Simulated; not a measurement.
# CH7PSSn: one molecule under many settings, part 2 of 2

Gaussian basis; the settings change from run to run. Earlier steps stand in the parts before.

## Step 7: PBE-QIDH/def2-SVPD

This run has charge +1, multiplicity 2, atoms shaken by 0.03 Å.

File in.yaml:

```yaml
crystal:
  periodic: [false, false, false]
  atoms:
    - {symbol: P, position_ang: [-1.779031, 1.257346, 0.397381]}
    - {symbol: S, position_ang: [0.171215, 1.373856, 1.002684]}
    - {symbol: C, position_ang: [0.652089, -0.394315, 0.897640]}
    - {symbol: Sn, position_ang: [0.837456, -1.100813, -1.069922]}
    - {symbol: H, position_ang: [-1.781817, 2.226221, -0.608705]}
    - {symbol: H, position_ang: [-2.359958, 2.134609, 1.308989]}
    - {symbol: H, position_ang: [-0.023568, -1.014623, 1.491905]}
    - {symbol: H, position_ang: [1.631257, -0.511060, 1.423236]}
    - {symbol: H, position_ang: [2.276674, -0.477366, -1.721442]}
    - {symbol: H, position_ang: [-0.466994, -0.671727, -2.047220]}
    - {symbol: H, position_ang: [0.981086, -2.864852, -1.089041]}
basis:
  gaussian: {orbitals: def2-SVPD}
total_charge: 1
magnetization: {spin_polarized: true, initial_magnetization: 1}
hamiltonian: {xc: {name: PBE-QIDH}}
output: {forces: true}
```

Launch:

```console
$ dft run in.yaml --threads 4 --pin off --events-out ev --progress --plain --max-ram 10444MiB
```

Log, shortened:

```text
Functional definition: PBE-QIDH
  name "PBE-QIDH"
  cite "Brémond, Sancho-García, Pérez-Jiménez & Adamo, J. Chem. Phys. 141, 031101 (2014) doi:10.1063/1.4890314"
  cite "Perdew, Burke & Ernzerhof, Phys. Rev. Lett. 77, 3865 (1996) doi:10.1103/PhysRevLett.77.3865"
[...]
1645 factors; integrals over basis functions are off by at most 1.3e-3 eV
[...]
mean field -27062.83335026 eV, -994.5407817748 hartree, gradient 6.5e-6 eV, S^2 0.760353; 2 other end points of the search recorded, 0 dependent functions left out
15 core orbitals not correlated: weight in the atoms' cores, before any rotation towards them, 1.000 or more for the frozen orbitals, at most 0.000 for the correlated occupied ones
reference -27062.83337053 eV, -994.5407825196 hartree; 18, 17 occupied and 126, 127 virtual orbitals, 1645 factors
second order -16.54465234 eV of doubles, -0.00000000 eV of singles
[...]
Atom 1 at     0.171215     1.373856     1.002684 Å, force     2.470594    -1.289093     0.399765 eV/Å
Atom 2 at     0.652089    -0.394315     0.897640 Å, force     0.319998     1.938889     2.667893 eV/Å
Atom 3 at     0.837456    -1.100813    -1.069922 Å, force     0.656057    -1.918116    -2.571477 eV/Å
Atom 4 at    -1.781817     2.226221    -0.608705 Å, force     0.462069     0.388475    -0.411934 eV/Å
Atom 5 at    -2.359958     2.134609     1.308989 Å, force     0.111982     0.418677     0.685846 eV/Å
Atom 6 at    -0.023568    -1.014623     1.491905 Å, force    -0.693636    -0.031091    -0.263230 eV/Å
Atom 7 at     1.631257    -0.511060     1.423236 Å, force    -0.333151     0.442469    -0.544959 eV/Å
Atom 8 at     2.276674    -0.477366    -1.721442 Å, force    -0.058273     0.185591     0.238997 eV/Å
Atom 9 at    -0.466994    -0.671727    -2.047220 Å, force    -0.235489     0.233956     0.180470 eV/Å
Atom 10 at     0.981086    -2.864852    -1.089041 Å, force    -0.174999     0.996098     0.421285 eV/Å
Dipole moment:    -0.416882     0.685240     0.746531 e Å
```

Wall time 22 s (4 threads of Arm Neoverse V1, shared host); peak memory 0.96 GiB.

Largest force 3.314 eV/Å, ⟨S²⟩ 0.760.

## Step 8: BLYP/ANO-RCC-VTZP

Set apart from the defaults: multiplicity 3, restricted open-shell orbitals, the search for lower states set to off.

File in.yaml:

```yaml
crystal:
  periodic: [false, false, false]
  atoms:
    - {symbol: P, position_ang: [-1.815821, 1.240709, 0.360274]}
    - {symbol: S, position_ang: [0.191227, 1.357680, 0.989182]}
    - {symbol: C, position_ang: [0.643422, -0.398402, 0.932148]}
    - {symbol: Sn, position_ang: [0.866545, -1.153437, -1.075716]}
    - {symbol: H, position_ang: [-1.792216, 2.235056, -0.652889]}
    - {symbol: H, position_ang: [-2.360501, 2.119894, 1.331960]}
    - {symbol: H, position_ang: [-0.066563, -0.991652, 1.508323]}
    - {symbol: H, position_ang: [1.611470, -0.460326, 1.433716]}
    - {symbol: H, position_ang: [2.304398, -0.504048, -1.726691]}
    - {symbol: H, position_ang: [-0.468209, -0.640200, -2.005160]}
    - {symbol: H, position_ang: [0.951550, -2.862275, -1.074646]}
basis:
  gaussian: {orbitals: ANO-RCC-VTZP}
magnetization: {spin_polarized: false, initial_magnetization: 2}
hamiltonian: {xc: {name: BLYP}}
scf: {lower_state_search: off}
```

Same command.

Log, shortened:

```text
Functional definition: BLYP
  name "BLYP"
  cite "Becke, Phys. Rev. A 38, 3098 (1988) doi:10.1103/PhysRevA.38.3098"
  cite "Lee, Yang & Parr, Phys. Rev. B 37, 785 (1988) doi:10.1103/PhysRevB.37.785"
[...]
1939 factors; their error is unknown
[...]
mean field -189400.46523459 eV, -6960.3387171251 hartree, gradient 6.1e-6 eV, S^2 2.000000; 0 other end points of the search recorded, 0 dependent functions left out
reference -189400.46569884 eV, -6960.3387341858 hartree; 48, 46 occupied and 216, 218 virtual orbitals, 1939 factors
Total energy: -189400.46569884 eV, -6960.3387341858 hartree
Relativity: scalar
Checks for a lower state left out: stability, starts, cluster_reference, orbital_swaps, neighbouring_geometries, increment
```

It took 10 s on 4 threads of Arm Neoverse V1, shared host; peak memory 0.68 GiB.

## Step 9: LC-wPBE/STO-3G

This run has unrestricted orbitals, atoms shaken by 0.15 Å, finite nuclei, a point charge of 2.00 e beside it, high accuracy.

File in.yaml:

```yaml
crystal:
  periodic: [false, false, false]
  atoms:
    - {symbol: P, position_ang: [-1.727515, 1.169582, 0.257183]}
    - {symbol: S, position_ang: [0.220936, 1.489625, 1.071921]}
    - {symbol: C, position_ang: [0.442822, -0.554088, 0.756192]}
    - {symbol: Sn, position_ang: [1.118711, -1.099335, -1.066765]}
    - {symbol: H, position_ang: [-1.717533, 2.255715, -0.482922]}
    - {symbol: H, position_ang: [-2.418692, 2.034992, 1.324069]}
    - {symbol: H, position_ang: [0.041696, -0.916498, 1.651512]}
    - {symbol: H, position_ang: [1.474838, -0.438713, 1.276515]}
    - {symbol: H, position_ang: [2.342284, -0.320763, -1.420491]}
    - {symbol: H, position_ang: [-0.575918, -0.655605, -1.965968]}
    - {symbol: H, position_ang: [0.882202, -2.676333, -0.996935]}
basis:
  gaussian: {orbitals: STO-3G, nuclear_model: gaussian, point_charges: [{charge: 2.00, position_ang: [6.288, 0.180, 0.494]}]}
magnetization: {spin_polarized: true, initial_magnetization: 0}
hamiltonian: {xc: {name: LC-wPBE}}
accuracy: high
output: {forces: true}
```

Launched as before.

Log, shortened:

```text
Functional definition: LC-wPBE
  name "LC-wPBE"
  cite "Vydrov & Scuseria, J. Chem. Phys. 125, 234109 (2006) doi:10.1063/1.2409292"
  cite "Heyd & Scuseria, J. Chem. Phys. 120, 7274 (2004) doi:10.1063/1.1668634"
  cite "Ernzerhof & Perdew, J. Chem. Phys. 109, 3313 (1998) doi:10.1063/1.476928"
  cite "Perdew, Burke & Ernzerhof, Phys. Rev. Lett. 77, 3865 (1996) doi:10.1103/PhysRevLett.77.3865"
  parent pbe
[...]
1155 factors; integrals over basis functions are off by at most 1.2e-8 eV
369 factors; integrals over basis functions are off by at most 1.1e-9 eV
[...]
mean field -183333.64774914 eV, -6737.3872867712 hartree, gradient 6.2e-8 eV, S^2 0.000000; 0 other end points of the search recorded, 0 dependent functions left out
[...]
reference -183333.64774914 eV, -6737.3872867712 hartree; 47, 47 occupied and 10, 10 virtual orbitals, 1155 factors
[...]
Atom 1 at     0.220936     1.489625     1.071921 Å, force    -1.019730    -4.832278    -1.797933 eV/Å
Atom 2 at     0.442822    -0.554088     0.756192 Å, force     6.157941     7.180918     3.031948 eV/Å
Atom 3 at     1.118711    -1.099335    -1.066765 Å, force    -7.889719    -0.636878    -1.692302 eV/Å
Atom 4 at    -1.717533     2.255715    -0.482922 Å, force     0.094948     2.419674    -2.267074 eV/Å
Atom 5 at    -2.418692     2.034992     1.324069 Å, force     1.102938    -2.126302    -1.974620 eV/Å
Atom 6 at     0.041696    -0.916498     1.651512 Å, force    -2.657157    -1.974290     0.716110 eV/Å
Atom 7 at     1.474838    -0.438713     1.276515 Å, force    -0.719404    -0.678789    -0.839034 eV/Å
Atom 8 at     2.342284    -0.320763    -1.420491 Å, force     1.896116     0.715721    -0.423689 eV/Å
Atom 9 at    -0.575918    -0.655605    -1.965968 Å, force     3.588736    -0.559621     1.018414 eV/Å
Atom 10 at     0.882202    -2.676333    -0.996935 Å, force     0.988496    -0.523614    -0.317975 eV/Å
Dipole moment:    -0.013917    -0.082674    -0.220300 e Å
```

Run time: 4.6 s. Hardware: 4 threads of Arm Neoverse V1, shared host.

Largest force 9.934 eV/Å, dipole 1.13 D, ⟨S²⟩ 0.000.

## Step 10: B3LYP5/def2-SVP

Options: charge -1, multiplicity 2, coordinates scaled by 0.96.

File in.yaml:

```yaml
crystal:
  periodic: [false, false, false]
  atoms:
    - {symbol: P, position_ang: [-1.743188, 1.191080, 0.345863]}
    - {symbol: S, position_ang: [0.183578, 1.303373, 0.949615]}
    - {symbol: C, position_ang: [0.617685, -0.382466, 0.894862]}
    - {symbol: Sn, position_ang: [0.831883, -1.107300, -1.032688]}
    - {symbol: H, position_ang: [-1.720528, 2.145653, -0.626773]}
    - {symbol: H, position_ang: [-2.266081, 2.035098, 1.278682]}
    - {symbol: H, position_ang: [-0.063900, -0.951985, 1.447990]}
    - {symbol: H, position_ang: [1.547012, -0.441913, 1.376367]}
    - {symbol: H, position_ang: [2.212223, -0.483886, -1.657623]}
    - {symbol: H, position_ang: [-0.449481, -0.614592, -1.924954]}
    - {symbol: H, position_ang: [0.913488, -2.747784, -1.031661]}
basis:
  gaussian: {orbitals: def2-SVP}
total_charge: -1
magnetization: {spin_polarized: true, initial_magnetization: 1}
hamiltonian: {xc: {name: B3LYP5}}
output: {forces: true}
```

Launched as before.

Log, shortened:

```text
Functional definition: B3LYP5
  name "B3LYP5"
  cite "Stephens, Devlin, Chabalowski & Frisch, J. Phys. Chem. 98, 11623 (1994) doi:10.1021/j100096a001"
  cite "Becke, Phys. Rev. A 38, 3098 (1988) doi:10.1103/PhysRevA.38.3098"
  cite "Lee, Yang & Parr, Phys. Rev. B 37, 785 (1988) doi:10.1103/PhysRevB.37.785"
  cite "Vosko, Wilk & Nusair, Can. J. Phys. 58, 1200 (1980) doi:10.1139/p80-159"
[...]
1164 factors; integrals over basis functions are off by at most 1.3e-3 eV
[...]
mean field -27092.21908933 eV, -995.6206877672 hartree, gradient 3.5e-5 eV, S^2 0.752506; 3 other end points of the search recorded, 0 dependent functions left out
[...]
reference -27092.21938846 eV, -995.6206987601 hartree; 34, 33 occupied and 77, 78 virtual orbitals, 1164 factors
Total energy: -27092.21938846 eV, -995.6206987601 hartree
Atom 0 at    -1.743188     1.191080     0.345863 Å, force    -3.064233    -2.711628    -1.474166 eV/Å
Atom 1 at     0.183578     1.303373     0.949615 Å, force     2.745377     2.912049     1.434209 eV/Å
Atom 2 at     0.617685    -0.382466     0.894862 Å, force     0.071758     0.002666     0.081115 eV/Å
Atom 3 at     0.831883    -1.107300    -1.032688 Å, force     0.056440    -0.700647    -1.383894 eV/Å
Atom 4 at    -1.720528     2.145653    -0.626773 Å, force     0.056105     1.183554    -1.342434 eV/Å
Atom 5 at    -2.266081     2.035098     1.278682 Å, force    -0.579249     1.351296     1.627638 eV/Å
Atom 6 at    -0.063900    -0.951985     1.447990 Å, force    -1.503055    -1.397468     1.262791 eV/Å
Atom 7 at     1.547012    -0.441913     1.376367 Å, force     1.911106    -0.172160     0.944100 eV/Å
Atom 8 at     2.212223    -0.483886    -1.657623 Å, force     1.279588     0.587152    -0.460369 eV/Å
Atom 9 at    -0.449481    -0.614592    -1.924954 Å, force    -1.063588     0.429763    -0.718828 eV/Å
Atom 10 at     0.913488    -2.747784    -1.031661 Å, force     0.089751    -1.484576     0.029837 eV/Å
Dipole moment:     0.112046    -0.072303     0.060584 e Å
```

It took 5 s on 4 threads of Arm Neoverse V1, shared host.

Largest force 4.349 eV/Å, ⟨S²⟩ 0.753.

## Step 11: All runs side by side

```
             level  charge  multiplicity              geometry  functions  energy (eV)   time
SVWN5/ANO-RCC-VTZP       0             1               relaxed        264  -189153.152   13 s
 r2SCAN0/def2-SVPD       0             1               relaxed        159   -27097.888   33 s
 BHLYP/def2-mTZVPP       0             1                shaken        144   -27090.333  1.1 s
   wB97X/def2-SVPD       0             1               relaxed        159   -27099.692    8 s
 r2SCAN/def2-TZVPD       0             1               relaxed        245   -27104.503  8.5 s
PBE-QIDH/def2-SVPD       1             2                shaken        159   -27068.348   22 s
 BLYP/ANO-RCC-VTZP       0             3               relaxed        264  -189400.466   10 s
    LC-wPBE/STO-3G       0             1  shaken, point charge         57  -183333.648  4.6 s
   B3LYP5/def2-SVP      -1             2                scaled        111   -27092.219    5 s
```

## Step 12: Results

This closing draws on all 2 parts.

```
                                         quantity                     value
                                             runs                         9
                                         quickest  BHLYP/def2-mTZVPP, 1.1 s
                                          slowest   r2SCAN0/def2-SVPD, 33 s
spread of total energies, same state and geometry               162055.3 eV
                  dipole, same state and geometry            0.60 to 0.64 D
```

In words: r2SCAN0/def2-SVPD took 28 times as long as BHLYP/def2-mTZVPP. The jobs differ in tasks and options as well as level. The totals spread over 162055 eV; they can't be compared across methods or bases. Some of these runs are scalar-relativistic and others not, which shifts the totals of all-electron atoms past neon by several eV an atom and more; core potentials, where a basis has them, take the core out of the total altogether. At the PBE0-D4/def2-TZVP geometry and in the same state, the sound runs without point charges leave forces up to 0.50 eV/Å (SVWN5/ANO-RCC-VTZP). At that geometry and state the dipole changes by 7 % between the lowest and highest value.
